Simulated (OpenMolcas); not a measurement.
# Se⁴⁺: RASSCF and RASPT2 terms and fine-structure levels, part 2 of 3

Which level of Se⁴⁺ lies lowest, and where do the others fall? The reference wave functions come first, then spin-orbit coupling, then second-order correlation under several settings.

OpenMolcas 26.06; ANO-RCC, DKH2, active space 2 electrons in 9 orbitals (RAS2 4s 4p; RAS3 4d, at most 2 electrons), orbitals: per spin and parity.

## Step 9: CASPT2: IPEA 0.25, imaginary shift 0.1 (closed shells correlated: 3d)

a.inp reads:

```
>>> COPY JOB001 $Project.JobIph
&CASPT2
Multistate=3 1 2 3
Frozen=3 6
IPEA=0.25
Imaginary=0.1
MaxIter=60
WThr=0.0 0.3 0.05
PrWF=0.5
NoMix
>>> COPY JOB002 $Project.JobIph
&CASPT2
Multistate=7 1 2 3 4 5 6 7
Frozen=3 6
IPEA=0.25
Imaginary=0.1
MaxIter=60
WThr=0.0 0.3 0.05
PrWF=0.5
NoMix
>>> COPY JOB003 $Project.JobIph
&CASPT2
Multistate=3 1 2 3
Frozen=3 6
IPEA=0.25
Imaginary=0.1
MaxIter=60
WThr=0.0 0.3 0.05
PrWF=0.5
NoMix
>>> COPY JOB004 $Project.JobIph
&CASPT2
Multistate=3 1 2 3
Frozen=3 6
IPEA=0.25
Imaginary=0.1
MaxIter=60
WThr=0.0 0.3 0.05
PrWF=0.5
NoMix
```

Output:

```text
Orbital specifications:
      -----------------------

      Symmetry species                           1   2
                                                ag  au
      Frozen orbitals                            3   6
      Inactive orbitals                          5   0
      Active orbitals                            6   3
      Secondary orbitals                        43  43
      Deleted orbitals                           0   0
      Number of basis functions                 57  52
Type of calculation                        MS-CASPT2
      Fock operator                              state-specific
      IPEA shift                                 0.25
      Real shift                                 0.00
      Imaginary shift                            0.10
      The input orbitals will be transformed to quasi-canonical
Reference energy:       -2423.2918513829
      E2 (Non-variational):      -0.1999735773
      Shift correction:          -0.0000180441
      E2 (Variational):          -0.1999916214
      Total energy:           -2423.4918430043
      Residual norm:              0.0000001142
      Reference weight:           0.98408
      Contributions to the CASPT2 correlation energy
      Active & Virtual Only:         -0.0012128559
      One Inactive Excited:          -0.0355668174
      Two Inactive Excited:          -0.1631939041
Reference energy:       -2423.2918513828
      E2 (Non-variational):      -0.1999735720
      Shift correction:          -0.0000180441
      E2 (Variational):          -0.1999916162
      Total energy:           -2423.4918429989
      Residual norm:              0.0000001142
      Reference weight:           0.98408
      Contributions to the CASPT2 correlation energy
      Active & Virtual Only:         -0.0012128557
      One Inactive Excited:          -0.0355668123
      Two Inactive Excited:          -0.1631939041
::    CASPT2 Root  1     Total energy:  -2423.49184300
::    CASPT2 Root  2     Total energy:  -2423.49184300
::    CASPT2 Root  3     Total energy:  -2423.49184300
::    MS-CASPT2 Root  1     Total energy:  -2423.49184300
::    MS-CASPT2 Root  2     Total energy:  -2423.49184300
::    MS-CASPT2 Root  3     Total energy:  -2423.49184300
Orbital specifications:
      -----------------------

      Symmetry species                           1   2
                                                ag  au
      Frozen orbitals                            3   6
      Inactive orbitals                          5   0
      Active orbitals                            6   3
      Secondary orbitals                        43  43
      Deleted orbitals                           0   0
      Number of basis functions                 57  52
Type of calculation                        MS-CASPT2
      Fock operator                              state-specific
      IPEA shift                                 0.25
      Real shift                                 0.00
      Imaginary shift                            0.10
      The input orbitals will be transformed to quasi-canonical
Reference energy:       -2424.2583866013
      E2 (Non-variational):      -0.2085806046
      Shift correction:          -0.0000206840
      E2 (Variational):          -0.2086012885
      Total energy:           -2424.4669878898
      Residual norm:              0.0000000449
      Reference weight:           0.98290
      Contributions to the CASPT2 correlation energy
      Active & Virtual Only:         -0.0054873608
      One Inactive Excited:          -0.0392985683
      Two Inactive Excited:          -0.1637946754
Reference energy:       -2423.3085336062
      E2 (Non-variational):      -0.1926732502
      Shift correction:          -0.0000192157
      E2 (Variational):          -0.1926924659
      Total energy:           -2423.5012260721
      Residual norm:              0.0000001340
      Reference weight:           0.98482
      Contributions to the CASPT2 correlation energy
      Active & Virtual Only:         -0.0016931616
      One Inactive Excited:          -0.0286841877
      Two Inactive Excited:          -0.1622959009
::    CASPT2 Root  1     Total energy:  -2424.46698789
::    CASPT2 Root  2     Total energy:  -2423.50122607
::    CASPT2 Root  3     Total energy:  -2423.50119807
::    CASPT2 Root  4     Total energy:  -2423.50120054
::    CASPT2 Root  5     Total energy:  -2423.50122608
::    CASPT2 Root  6     Total energy:  -2423.50121227
::    CASPT2 Root  7     Total energy:  -2423.34278737
::    MS-CASPT2 Root  1     Total energy:  -2424.46741228
::    MS-CASPT2 Root  2     Total energy:  -2423.50122684
::    MS-CASPT2 Root  3     Total energy:  -2423.50122564
::    MS-CASPT2 Root  4     Total energy:  -2423.50121204
::    MS-CASPT2 Root  5     Total energy:  -2423.50120054
::    MS-CASPT2 Root  6     Total energy:  -2423.50119805
::    MS-CASPT2 Root  7     Total energy:  -2423.34236290
Orbital specifications:
      -----------------------

      Symmetry species                           1   2
                                                ag  au
      Frozen orbitals                            3   6
      Inactive orbitals                          5   0
      Active orbitals                            6   3
      Secondary orbitals                        43  43
      Deleted orbitals                           0   0
      Number of basis functions                 57  52
Type of calculation                        MS-CASPT2
      Fock operator                              state-specific
      IPEA shift                                 0.25
      Real shift                                 0.00
      Imaginary shift                            0.10
      The input orbitals will be transformed to quasi-canonical
Reference energy:       -2423.8537595265
      E2 (Non-variational):      -0.1975598510
      Shift correction:          -0.0000163289
      E2 (Variational):          -0.1975761799
      Total energy:           -2424.0513357064
      Residual norm:              0.0000005089
      Reference weight:           0.98479
      Contributions to the CASPT2 correlation energy
      Active & Virtual Only:         -0.0009911682
      One Inactive Excited:          -0.0323401621
      Two Inactive Excited:          -0.1642285207
Reference energy:       -2423.8537595265
      E2 (Non-variational):      -0.1975598461
      Shift correction:          -0.0000163289
      E2 (Variational):          -0.1975761749
      Total energy:           -2424.0513357015
      Residual norm:              0.0000005089
      Reference weight:           0.98479
      Contributions to the CASPT2 correlation energy
      Active & Virtual Only:         -0.0009911680
      One Inactive Excited:          -0.0323401574
      Two Inactive Excited:          -0.1642285207
::    CASPT2 Root  1     Total energy:  -2424.05133571
::    CASPT2 Root  2     Total energy:  -2424.05133570
::    CASPT2 Root  3     Total energy:  -2424.05133570
::    MS-CASPT2 Root  1     Total energy:  -2424.05133571
::    MS-CASPT2 Root  2     Total energy:  -2424.05133570
::    MS-CASPT2 Root  3     Total energy:  -2424.05133570
Orbital specifications:
      -----------------------

      Symmetry species                           1   2
                                                ag  au
      Frozen orbitals                            3   6
      Inactive orbitals                          5   0
      Active orbitals                            6   3
      Secondary orbitals                        43  43
      Deleted orbitals                           0   0
      Number of basis functions                 57  52
Type of calculation                        MS-CASPT2
      Fock operator                              state-specific
      IPEA shift                                 0.25
      Real shift                                 0.00
      Imaginary shift                            0.10
      The input orbitals will be transformed to quasi-canonical
Reference energy:       -2423.6526142632
      E2 (Non-variational):      -0.2151116022
      Shift correction:          -0.0000259457
      E2 (Variational):          -0.2151375480
      Total energy:           -2423.8677518111
      Residual norm:              0.0000000601
      Reference weight:           0.98121
      Contributions to the CASPT2 correlation energy
      Active & Virtual Only:         -0.0078721219
      One Inactive Excited:          -0.0434750623
      Two Inactive Excited:          -0.1637644181
Reference energy:       -2423.6526142632
      E2 (Non-variational):      -0.2151115995
      Shift correction:          -0.0000259457
      E2 (Variational):          -0.2151375452
      Total energy:           -2423.8677518084
      Residual norm:              0.0000000601
      Reference weight:           0.98121
      Contributions to the CASPT2 correlation energy
      Active & Virtual Only:         -0.0078721236
      One Inactive Excited:          -0.0434750578
      Two Inactive Excited:          -0.1637644181
::    CASPT2 Root  1     Total energy:  -2423.86775181
::    CASPT2 Root  2     Total energy:  -2423.86775181
::    CASPT2 Root  3     Total energy:  -2423.86775137
::    MS-CASPT2 Root  1     Total energy:  -2423.86775181
::    MS-CASPT2 Root  2     Total energy:  -2423.86775181
::    MS-CASPT2 Root  3     Total energy:  -2423.86775137
```

This run took 16 s in all on 1 thread of Arm Neoverse V1, shared host.

SS-RASPT2: lowest energy less the reference's lowest, -0.2086 hartree; reference weights 0.977 to 0.985. These are the single-state energies of the run (the lines without MS-).

Levels with spin-orbit coupling, from the RASSI matrix with the averaged CASPT2 term energies on its diagonal:

```
Configuration  Term  J  E (eV)      g  Leading %
          4s²    ¹S  0  0.0000               100
        4s 4p   ³P°  0  10.932               100
        4s 4p   ³P°  1  11.109  1.500        100
        4s 4p   ³P°  2  11.500  1.501        100
        4s 4p   ¹P°  1  16.319  1.001        100
          4p²    ³P  0  26.108                99
          4p²    ¹D  2  26.180  1.079         84
          4p²    ³P  1  26.350  1.501        100
          4p²    ³P  2  26.821  1.422         84
```

(Part 2 of 3 ends here.)
